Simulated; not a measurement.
# GaH4+ (triplet): B3LYP, wB97X-V over a scan of the distance Ga1–H4, cc-pVDZ

How well do these functionals follow the top wave-function level for GaH4+ (triplet) over a scan of the distance Ga1–H4?

Computed with an electronic-structure code, Gaussian basis. Level: cc-pVDZ, all electrons in the functionals.

Plan: B3LYP, wB97X-V, at 1.305 Å; 1.511 Å; 1.643 Å; 1.794 Å; 2.011 Å; 2.307 Å; 2.655 Å; 3.022 Å; 3.679 Å; 4.480 Å; 5.611 Å.

29 further runs of the same task are left out: 10 for a known fault of the program, 12 that didn't finish, 7 set aside as unsound or not needed. Runs told in other sessions of the task aren't counted.

## 1. The system

The geometry derives from a PBE0/def2-TZVP stationary point (not a proven minimum). One bond is set to the value named and the two fragments are kept rigid. No spin-orbit coupling is included. The filled d shell of Ga may be among the frozen orbitals whatever the setting's name suggests.

5 atoms, charge 1, spin multiplicity 3.

Atoms are counted from 1 here; the program's logs count them from 0.

Bond lengths: Ga1–H2 1.643 Å, Ga1–H3 1.643 Å, Ga1–H4 1.643 Å, Ga1–H5 1.643 Å. Angles: H2–Ga1–H3 69.0°, H2–Ga1–H4 132.8°, H2–Ga1–H5 132.8°, H3–Ga1–H4 132.8°, H3–Ga1–H5 132.8°, H4–Ga1–H5 69.0°.

No dispersion term is added; wB97X-V holds VV10 nonlocal correlation. B3LYP takes the VWN-RPA correlation.

The geometry shown and the zero of energy belong to the point 1.643 Å. The yardstick, FCI, and other wave-function levels (R restricted, U unrestricted, valence and pair active spaces) come from earlier runs.

## 2. B3LYP, 1.305 Å

Input file in.yaml:

```yaml
crystal:
  periodic: [false, false, false]
  atoms:
    - {symbol: Ga, position_ang: [-0.001839, 0.001835, -0.003821]}
    - {symbol: H, position_ang: [0.650665, 0.665940, 1.350048]}
    - {symbol: H, position_ang: [-0.664354, -0.652259, 1.350060]}
    - {symbol: H, position_ang: [-0.521335, 0.520068, -1.082979]}
    - {symbol: H, position_ang: [0.662257, -0.660671, -1.352828]}
basis:
  gaussian: {orbitals: cc-pVDZ}
total_charge: 1
magnetization: {spin_polarized: true, initial_magnetization: 2}
hamiltonian: {xc: {name: B3LYP}}
```

The run is started by

```sh
dft run in.yaml --threads 1 --pin off --events-out ev --progress --plain --max-ram 2393MiB
```

What it wrote:

```text
Functional definition: B3LYP
  name "B3LYP"
  cite "Stephens, Devlin, Chabalowski & Frisch, J. Phys. Chem. 98, 11623 (1994) doi:10.1021/j100096a001"
  cite "Becke, Phys. Rev. A 38, 3098 (1988) doi:10.1103/PhysRevA.38.3098"
  cite "Lee, Yang & Parr, Phys. Rev. B 37, 785 (1988) doi:10.1103/PhysRevB.37.785"
  cite "Vosko, Wilk & Nusair, Can. J. Phys. 58, 1200 (1980) doi:10.1139/p80-159"
  parameter a0 = 0.2
  parameter ax = 0.72
  parameter ac = 0.81
  exchange = (1 - a0 - ax)*slater_x + ax*b88_x + a0*exact_x
  correlation = (1 - ac)*vwn_rpa_c + ac*lyp_c
494 factors; integrals over basis functions are off by at most 2.3e-3 eV
mean field evaluation 1: about -52428.8727 eV, gradient 6.8e0 eV
mean field evaluation 2: about -52429.1521 eV, gradient 2.7e0 eV
mean field evaluation 4: about -52429.2108 eV, gradient 7.0e-1 eV
mean field evaluation 8: about -52429.2312 eV, gradient 1.2e-2 eV
mean field evaluation 16: about -52429.2312 eV, gradient 4.6e-5 eV
mean field -52429.23119617 eV, -1926.7387086499 hartree, gradient 4.6e-5 eV, S^2 2.009250; 0 other end points of the search recorded, 0 dependent functions left out
reference -52429.23141433 eV, -1926.7387166670 hartree; 18, 16 occupied and 29, 31 virtual orbitals, 494 factors
Total energy: -52429.23141433 eV, -1926.7387166670 hartree
```

Wall time 1 s (1 thread of INTEL XEON PLATINUM 8581C at 2.30GHz, shared host).

From the report: ⟨S²⟩ of the determinant 2.009 (pure triplet: 2.00).

## 3. B3LYP, 1.511 Å

Input file in.yaml:

```yaml
crystal:
  periodic: [false, false, false]
  atoms:
    - {symbol: Ga, position_ang: [-0.000719, 0.000717, -0.001493]}
    - {symbol: H, position_ang: [0.651786, 0.664822, 1.352376]}
    - {symbol: H, position_ang: [-0.663233, -0.653377, 1.352388]}
    - {symbol: H, position_ang: [-0.602219, 0.600755, -1.251001]}
    - {symbol: H, position_ang: [0.663377, -0.661789, -1.350500]}
basis:
  gaussian: {orbitals: cc-pVDZ}
total_charge: 1
magnetization: {spin_polarized: true, initial_magnetization: 2}
hamiltonian: {xc: {name: B3LYP}}
```

The command is unchanged.

What it wrote, shortened:

```text
Functional definition: B3LYP
  name "B3LYP"
  cite "Stephens, Devlin, Chabalowski & Frisch, J. Phys. Chem. 98, 11623 (1994) doi:10.1021/j100096a001"
  cite "Becke, Phys. Rev. A 38, 3098 (1988) doi:10.1103/PhysRevA.38.3098"
  cite "Lee, Yang & Parr, Phys. Rev. B 37, 785 (1988) doi:10.1103/PhysRevB.37.785"
  cite "Vosko, Wilk & Nusair, Can. J. Phys. 58, 1200 (1980) doi:10.1139/p80-159"
[...]
493 factors; integrals over basis functions are off by at most 2.3e-3 eV
[...]
mean field -52430.04716803 eV, -1926.7686950627 hartree, gradient 5.0e-5 eV, S^2 2.010008; 0 other end points of the search recorded, 0 dependent functions left out
reference -52430.04738905 eV, -1926.7687031851 hartree; 18, 16 occupied and 29, 31 virtual orbitals, 493 factors
Total energy: -52430.04738905 eV, -1926.7687031851 hartree
```

Wall time 1 s (1 thread of INTEL XEON PLATINUM 8581C at 2.30GHz, shared host).

From the report: ⟨S²⟩ of the determinant 2.010 (pure triplet: 2.00).

## 4. B3LYP, 1.643 Å

Input file in.yaml:

```yaml
crystal:
  periodic: [false, false, false]
  atoms:
    - {symbol: Ga, position_ang: [0.000000, 0.000000, 0.000000]}
    - {symbol: H, position_ang: [0.652504, 0.664105, 1.353869]}
    - {symbol: H, position_ang: [-0.662515, -0.654094, 1.353881]}
    - {symbol: H, position_ang: [-0.654085, 0.652495, -1.358743]}
    - {symbol: H, position_ang: [0.664096, -0.662506, -1.349007]}
basis:
  gaussian: {orbitals: cc-pVDZ}
total_charge: 1
magnetization: {spin_polarized: true, initial_magnetization: 2}
hamiltonian: {xc: {name: B3LYP}}
```

Same command.

What it wrote, shortened:

```text
Functional definition: B3LYP
  name "B3LYP"
  cite "Stephens, Devlin, Chabalowski & Frisch, J. Phys. Chem. 98, 11623 (1994) doi:10.1021/j100096a001"
  cite "Becke, Phys. Rev. A 38, 3098 (1988) doi:10.1103/PhysRevA.38.3098"
  cite "Lee, Yang & Parr, Phys. Rev. B 37, 785 (1988) doi:10.1103/PhysRevB.37.785"
  cite "Vosko, Wilk & Nusair, Can. J. Phys. 58, 1200 (1980) doi:10.1139/p80-159"
[...]
492 factors; integrals over basis functions are off by at most 2.3e-3 eV
[...]
mean field -52430.15702716 eV, -1926.7727323113 hartree, gradient 8.4e-6 eV, S^2 2.010910; 0 other end points of the search recorded, 0 dependent functions left out
reference -52430.15724941 eV, -1926.7727404789 hartree; 18, 16 occupied and 29, 31 virtual orbitals, 492 factors
Total energy: -52430.15724941 eV, -1926.7727404789 hartree
```

It took 0.87 s on 1 thread of INTEL XEON PLATINUM 8581C at 2.30GHz, shared host.

From the report: ⟨S²⟩ of the determinant 2.011 (pure triplet: 2.00).

## 5. B3LYP, 1.794 Å

Input file in.yaml:

```yaml
crystal:
  periodic: [false, false, false]
  atoms:
    - {symbol: Ga, position_ang: [0.000821, -0.000819, 0.001705]}
    - {symbol: H, position_ang: [0.653325, 0.663286, 1.355574]}
    - {symbol: H, position_ang: [-0.661694, -0.654913, 1.355586]}
    - {symbol: H, position_ang: [-0.713337, 0.711603, -1.481828]}
    - {symbol: H, position_ang: [0.664917, -0.663325, -1.347302]}
basis:
  gaussian: {orbitals: cc-pVDZ}
total_charge: 1
magnetization: {spin_polarized: true, initial_magnetization: 2}
hamiltonian: {xc: {name: B3LYP}}
```

Same command.

What it wrote, shortened:

```text
Functional definition: B3LYP
  name "B3LYP"
  cite "Stephens, Devlin, Chabalowski & Frisch, J. Phys. Chem. 98, 11623 (1994) doi:10.1021/j100096a001"
  cite "Becke, Phys. Rev. A 38, 3098 (1988) doi:10.1103/PhysRevA.38.3098"
  cite "Lee, Yang & Parr, Phys. Rev. B 37, 785 (1988) doi:10.1103/PhysRevB.37.785"
  cite "Vosko, Wilk & Nusair, Can. J. Phys. 58, 1200 (1980) doi:10.1139/p80-159"
[...]
492 factors; integrals over basis functions are off by at most 2.3e-3 eV
[...]
mean field -52430.10799614 eV, -1926.7709304547 hartree, gradient 6.2e-5 eV, S^2 2.012286; 0 other end points of the search recorded, 0 dependent functions left out
reference -52430.10821994 eV, -1926.7709386790 hartree; 18, 16 occupied and 29, 31 virtual orbitals, 492 factors
Total energy: -52430.10821994 eV, -1926.7709386790 hartree
```

It took 0.93 s on 1 thread of INTEL XEON PLATINUM 8581C at 2.30GHz, shared host.

From the report: ⟨S²⟩ of the determinant 2.012 (pure triplet: 2.00).

From 1.643 Å: +4.7 kJ/mol.

## 6. B3LYP, 2.011 Å

Input file in.yaml:

```yaml
crystal:
  periodic: [false, false, false]
  atoms:
    - {symbol: Ga, position_ang: [0.002001, -0.001997, 0.004158]}
    - {symbol: H, position_ang: [0.654506, 0.662109, 1.358027]}
    - {symbol: H, position_ang: [-0.660513, -0.656090, 1.358039]}
    - {symbol: H, position_ang: [-0.798540, 0.796598, -1.658822]}
    - {symbol: H, position_ang: [0.666097, -0.664503, -1.344849]}
basis:
  gaussian: {orbitals: cc-pVDZ}
total_charge: 1
magnetization: {spin_polarized: true, initial_magnetization: 2}
hamiltonian: {xc: {name: B3LYP}}
```

The command is unchanged.

What it wrote, shortened:

```text
Functional definition: B3LYP
  name "B3LYP"
  cite "Stephens, Devlin, Chabalowski & Frisch, J. Phys. Chem. 98, 11623 (1994) doi:10.1021/j100096a001"
  cite "Becke, Phys. Rev. A 38, 3098 (1988) doi:10.1103/PhysRevA.38.3098"
  cite "Lee, Yang & Parr, Phys. Rev. B 37, 785 (1988) doi:10.1103/PhysRevB.37.785"
  cite "Vosko, Wilk & Nusair, Can. J. Phys. 58, 1200 (1980) doi:10.1139/p80-159"
[...]
492 factors; integrals over basis functions are off by at most 2.3e-3 eV
[...]
mean field -52429.93157421 eV, -1926.7644470684 hartree, gradient 2.7e-5 eV, S^2 2.013475; 0 other end points of the search recorded, 0 dependent functions left out
reference -52429.93180046 eV, -1926.7644553827 hartree; 18, 16 occupied and 29, 31 virtual orbitals, 492 factors
Total energy: -52429.93180046 eV, -1926.7644553827 hartree
```

It took 0.93 s on 1 thread of INTEL XEON PLATINUM 8581C at 2.30GHz, shared host.

From the report: ⟨S²⟩ of the determinant 2.013 (pure triplet: 2.00).

From 1.643 Å: +21.8 kJ/mol.

## 7. B3LYP, 2.307 Å

Input file in.yaml:

```yaml
crystal:
  periodic: [false, false, false]
  atoms:
    - {symbol: Ga, position_ang: [0.003612, -0.003603, 0.007503]}
    - {symbol: H, position_ang: [0.656116, 0.660502, 1.361372]}
    - {symbol: H, position_ang: [-0.658903, -0.657697, 1.361384]}
    - {symbol: H, position_ang: [-0.914762, 0.912538, -1.900251]}
    - {symbol: H, position_ang: [0.667708, -0.666109, -1.341504]}
basis:
  gaussian: {orbitals: cc-pVDZ}
total_charge: 1
magnetization: {spin_polarized: true, initial_magnetization: 2}
hamiltonian: {xc: {name: B3LYP}}
```

Same command.

What it wrote, shortened:

```text
Functional definition: B3LYP
  name "B3LYP"
  cite "Stephens, Devlin, Chabalowski & Frisch, J. Phys. Chem. 98, 11623 (1994) doi:10.1021/j100096a001"
  cite "Becke, Phys. Rev. A 38, 3098 (1988) doi:10.1103/PhysRevA.38.3098"
  cite "Lee, Yang & Parr, Phys. Rev. B 37, 785 (1988) doi:10.1103/PhysRevB.37.785"
  cite "Vosko, Wilk & Nusair, Can. J. Phys. 58, 1200 (1980) doi:10.1139/p80-159"
[...]
493 factors; integrals over basis functions are off by at most 2.3e-3 eV
[...]
mean field -52429.73122691 eV, -1926.7570844409 hartree, gradient 8.5e-6 eV, S^2 2.011366; 0 other end points of the search recorded, 0 dependent functions left out
reference -52429.73145476 eV, -1926.7570928139 hartree; 18, 16 occupied and 29, 31 virtual orbitals, 493 factors
Total energy: -52429.73145476 eV, -1926.7570928139 hartree
```

Wall time 0.99 s (1 thread of INTEL XEON PLATINUM 8581C at 2.30GHz, shared host).

From the report: ⟨S²⟩ of the determinant 2.011 (pure triplet: 2.00).

From 1.643 Å: +41.1 kJ/mol.

## 8. B3LYP, 2.655 Å

Input file in.yaml:

```yaml
crystal:
  periodic: [false, false, false]
  atoms:
    - {symbol: Ga, position_ang: [0.005505, -0.005492, 0.011436]}
    - {symbol: H, position_ang: [0.658009, 0.658614, 1.365305]}
    - {symbol: H, position_ang: [-0.657010, -0.659585, 1.365317]}
    - {symbol: H, position_ang: [-1.051401, 1.048845, -2.184094]}
    - {symbol: H, position_ang: [0.669601, -0.667998, -1.337571]}
basis:
  gaussian: {orbitals: cc-pVDZ}
total_charge: 1
magnetization: {spin_polarized: true, initial_magnetization: 2}
hamiltonian: {xc: {name: B3LYP}}
```

The command is unchanged.

What it wrote, shortened:

```text
Functional definition: B3LYP
  name "B3LYP"
  cite "Stephens, Devlin, Chabalowski & Frisch, J. Phys. Chem. 98, 11623 (1994) doi:10.1021/j100096a001"
  cite "Becke, Phys. Rev. A 38, 3098 (1988) doi:10.1103/PhysRevA.38.3098"
  cite "Lee, Yang & Parr, Phys. Rev. B 37, 785 (1988) doi:10.1103/PhysRevB.37.785"
  cite "Vosko, Wilk & Nusair, Can. J. Phys. 58, 1200 (1980) doi:10.1139/p80-159"
[...]
493 factors; integrals over basis functions are off by at most 2.4e-3 eV
[...]
mean field -52429.61411208 eV, -1926.7527805499 hartree, gradient 1.6e-5 eV, S^2 2.010197; 0 other end points of the search recorded, 0 dependent functions left out
reference -52429.61434565 eV, -1926.7527891337 hartree; 18, 16 occupied and 29, 31 virtual orbitals, 493 factors
Total energy: -52429.61434565 eV, -1926.7527891337 hartree
```

Wall time 0.96 s (1 thread of INTEL XEON PLATINUM 8581C at 2.30GHz, shared host).

From the report: ⟨S²⟩ of the determinant 2.010 (pure triplet: 2.00).

From 1.643 Å: +52.4 kJ/mol.

## 9. B3LYP, 3.022 Å

Input file in.yaml:

```yaml
crystal:
  periodic: [false, false, false]
  atoms:
    - {symbol: Ga, position_ang: [0.007502, -0.007483, 0.015583]}
    - {symbol: H, position_ang: [0.660006, 0.656622, 1.369452]}
    - {symbol: H, position_ang: [-0.655013, -0.661577, 1.369464]}
    - {symbol: H, position_ang: [-1.195500, 1.192593, -2.483434]}
    - {symbol: H, position_ang: [0.671597, -0.669989, -1.333424]}
basis:
  gaussian: {orbitals: cc-pVDZ}
total_charge: 1
magnetization: {spin_polarized: true, initial_magnetization: 2}
hamiltonian: {xc: {name: B3LYP}}
```

Launched as before.

What it wrote, shortened:

```text
Functional definition: B3LYP
  name "B3LYP"
  cite "Stephens, Devlin, Chabalowski & Frisch, J. Phys. Chem. 98, 11623 (1994) doi:10.1021/j100096a001"
  cite "Becke, Phys. Rev. A 38, 3098 (1988) doi:10.1103/PhysRevA.38.3098"
  cite "Lee, Yang & Parr, Phys. Rev. B 37, 785 (1988) doi:10.1103/PhysRevB.37.785"
  cite "Vosko, Wilk & Nusair, Can. J. Phys. 58, 1200 (1980) doi:10.1139/p80-159"
[...]
493 factors; integrals over basis functions are off by at most 2.4e-3 eV
[...]
mean field -52429.55151825 eV, -1926.7504802694 hartree, gradient 6.9e-5 eV, S^2 2.011924; 0 other end points of the search recorded, 0 dependent functions left out
reference -52429.55175953 eV, -1926.7504891361 hartree; 18, 16 occupied and 29, 31 virtual orbitals, 493 factors
Total energy: -52429.55175953 eV, -1926.7504891361 hartree
```

It took 0.99 s on 1 thread of INTEL XEON PLATINUM 8581C at 2.30GHz, shared host.

From the report: ⟨S²⟩ of the determinant 2.012 (pure triplet: 2.00).

From 1.643 Å: +58.4 kJ/mol.

## 10. B3LYP, 3.679 Å

Input file in.yaml:

```yaml
crystal:
  periodic: [false, false, false]
  atoms:
    - {symbol: Ga, position_ang: [0.011076, -0.011049, 0.023008]}
    - {symbol: H, position_ang: [0.663580, 0.653056, 1.376877]}
    - {symbol: H, position_ang: [-0.651439, -0.665143, 1.376889]}
    - {symbol: H, position_ang: [-1.453465, 1.449931, -3.019310]}
    - {symbol: H, position_ang: [0.675172, -0.673555, -1.325999]}
basis:
  gaussian: {orbitals: cc-pVDZ}
total_charge: 1
magnetization: {spin_polarized: true, initial_magnetization: 2}
hamiltonian: {xc: {name: B3LYP}}
```

The command is unchanged.

What it wrote, shortened:

```text
Functional definition: B3LYP
  name "B3LYP"
  cite "Stephens, Devlin, Chabalowski & Frisch, J. Phys. Chem. 98, 11623 (1994) doi:10.1021/j100096a001"
  cite "Becke, Phys. Rev. A 38, 3098 (1988) doi:10.1103/PhysRevA.38.3098"
  cite "Lee, Yang & Parr, Phys. Rev. B 37, 785 (1988) doi:10.1103/PhysRevB.37.785"
  cite "Vosko, Wilk & Nusair, Can. J. Phys. 58, 1200 (1980) doi:10.1139/p80-159"
[...]
492 factors; integrals over basis functions are off by at most 2.4e-3 eV
[...]
mean field -52429.49203263 eV, -1926.7482942130 hartree, gradient 8.7e-5 eV, S^2 2.014442; 0 other end points of the search recorded, 0 dependent functions left out
reference -52429.49229765 eV, -1926.7483039525 hartree; 18, 16 occupied and 29, 31 virtual orbitals, 492 factors
Total energy: -52429.49229765 eV, -1926.7483039525 hartree
```

It took 0.96 s on 1 thread of INTEL XEON PLATINUM 8581C at 2.30GHz, shared host.

From the report: ⟨S²⟩ of the determinant 2.014 (pure triplet: 2.00).

From 1.643 Å: +64.2 kJ/mol.

## 11. B3LYP, 4.480 Å

Input file in.yaml:

```yaml
crystal:
  periodic: [false, false, false]
  atoms:
    - {symbol: Ga, position_ang: [0.015433, -0.015396, 0.032060]}
    - {symbol: H, position_ang: [0.667938, 0.648709, 1.385929]}
    - {symbol: H, position_ang: [-0.647081, -0.669490, 1.385941]}
    - {symbol: H, position_ang: [-1.767971, 1.763672, -3.672638]}
    - {symbol: H, position_ang: [0.679529, -0.677902, -1.316947]}
basis:
  gaussian: {orbitals: cc-pVDZ}
total_charge: 1
magnetization: {spin_polarized: true, initial_magnetization: 2}
hamiltonian: {xc: {name: B3LYP}}
```

The command is unchanged.

What it wrote, shortened:

```text
Functional definition: B3LYP
  name "B3LYP"
  cite "Stephens, Devlin, Chabalowski & Frisch, J. Phys. Chem. 98, 11623 (1994) doi:10.1021/j100096a001"
  cite "Becke, Phys. Rev. A 38, 3098 (1988) doi:10.1103/PhysRevA.38.3098"
  cite "Lee, Yang & Parr, Phys. Rev. B 37, 785 (1988) doi:10.1103/PhysRevB.37.785"
  cite "Vosko, Wilk & Nusair, Can. J. Phys. 58, 1200 (1980) doi:10.1139/p80-159"
[...]
493 factors; integrals over basis functions are off by at most 2.4e-3 eV
[...]
mean field -52429.46099569 eV, -1926.7471536267 hartree, gradient 7.1e-5 eV, S^2 2.015375; 0 other end points of the search recorded, 0 dependent functions left out
reference -52429.46127991 eV, -1926.7471640714 hartree; 18, 16 occupied and 29, 31 virtual orbitals, 493 factors
Total energy: -52429.46127991 eV, -1926.7471640714 hartree
```

Wall time 1 s (1 thread of INTEL XEON PLATINUM 8581C at 2.30GHz, shared host).

From the report: ⟨S²⟩ of the determinant 2.015 (pure triplet: 2.00).

From 1.643 Å: +67.2 kJ/mol.

## 12. B3LYP, 5.611 Å

Input file in.yaml:

```yaml
crystal:
  periodic: [false, false, false]
  atoms:
    - {symbol: Ga, position_ang: [0.021586, -0.021534, 0.044842]}
    - {symbol: H, position_ang: [0.674090, 0.642571, 1.398711]}
    - {symbol: H, position_ang: [-0.640929, -0.675628, 1.398723]}
    - {symbol: H, position_ang: [-2.212048, 2.206670, -4.595127]}
    - {symbol: H, position_ang: [0.685682, -0.684040, -1.304165]}
basis:
  gaussian: {orbitals: cc-pVDZ}
total_charge: 1
magnetization: {spin_polarized: true, initial_magnetization: 2}
hamiltonian: {xc: {name: B3LYP}}
```

Launched as before.

What it wrote, shortened:

```text
Functional definition: B3LYP
  name "B3LYP"
  cite "Stephens, Devlin, Chabalowski & Frisch, J. Phys. Chem. 98, 11623 (1994) doi:10.1021/j100096a001"
  cite "Becke, Phys. Rev. A 38, 3098 (1988) doi:10.1103/PhysRevA.38.3098"
  cite "Lee, Yang & Parr, Phys. Rev. B 37, 785 (1988) doi:10.1103/PhysRevB.37.785"
  cite "Vosko, Wilk & Nusair, Can. J. Phys. 58, 1200 (1980) doi:10.1139/p80-159"
[...]
492 factors; integrals over basis functions are off by at most 2.4e-3 eV
[...]
mean field -52429.44928646 eV, -1926.7467233202 hartree, gradient 2.6e-5 eV, S^2 2.015602; 0 other end points of the search recorded, 0 dependent functions left out
reference -52429.44958854 eV, -1926.7467344215 hartree; 18, 16 occupied and 29, 31 virtual orbitals, 492 factors
Total energy: -52429.44958854 eV, -1926.7467344215 hartree
```

Run time: 0.99 s. Hardware: 1 thread of INTEL XEON PLATINUM 8581C at 2.30GHz, shared host.

From the report: ⟨S²⟩ of the determinant 2.016 (pure triplet: 2.00).

From 1.643 Å: +68.3 kJ/mol.

## 13. wB97X-V, 1.305 Å

Input file in.yaml:

```yaml
crystal:
  periodic: [false, false, false]
  atoms:
    - {symbol: Ga, position_ang: [-0.001839, 0.001835, -0.003821]}
    - {symbol: H, position_ang: [0.650665, 0.665940, 1.350048]}
    - {symbol: H, position_ang: [-0.664354, -0.652259, 1.350060]}
    - {symbol: H, position_ang: [-0.521335, 0.520068, -1.082979]}
    - {symbol: H, position_ang: [0.662257, -0.660671, -1.352828]}
basis:
  gaussian: {orbitals: cc-pVDZ}
total_charge: 1
magnetization: {spin_polarized: true, initial_magnetization: 2}
hamiltonian: {xc: {name: wB97X-V}}
```

Same command.

What it wrote, shortened:

```text
Functional definition: wB97X-V
  name "wB97X-V"
  cite "Mardirossian & Head-Gordon, Phys. Chem. Chem. Phys. 16, 9904 (2014) doi:10.1039/C3CP54374A"
  cite "Becke, J. Chem. Phys. 107, 8554 (1997) doi:10.1063/1.475007"
  cite "Vydrov & Van Voorhis, J. Chem. Phys. 133, 244103 (2010) doi:10.1063/1.3521275"
[...]
      + integral(e_c_pw_opposite_spin*poly(b97_u_opposite, cos0, cos1)) + vv10(b, c)
494 factors; integrals over basis functions are off by at most 2.3e-3 eV
162 factors; integrals over basis functions are off by at most 5.6e-6 eV
[...]
mean field -52422.65758321 eV, -1926.4971328292 hartree, gradient 6.2e-5 eV, S^2 2.010742; 0 other end points of the search recorded, 0 dependent functions left out
reference -52422.65758302 eV, -1926.4971328226 hartree; 18, 16 occupied and 29, 31 virtual orbitals, 494 factors
Total energy: -52422.65758302 eV, -1926.4971328226 hartree
```

Wall time 3 s (1 thread of INTEL XEON PLATINUM 8581C at 2.30GHz, shared host).

From the report: ⟨S²⟩ of the determinant 2.011 (pure triplet: 2.00).

[end of part 1 of 2]

Hardware for the timed runs behind this: one thread of Intel Xeon Platinum 8581C. The machines were shared with other jobs. The program was a development build.
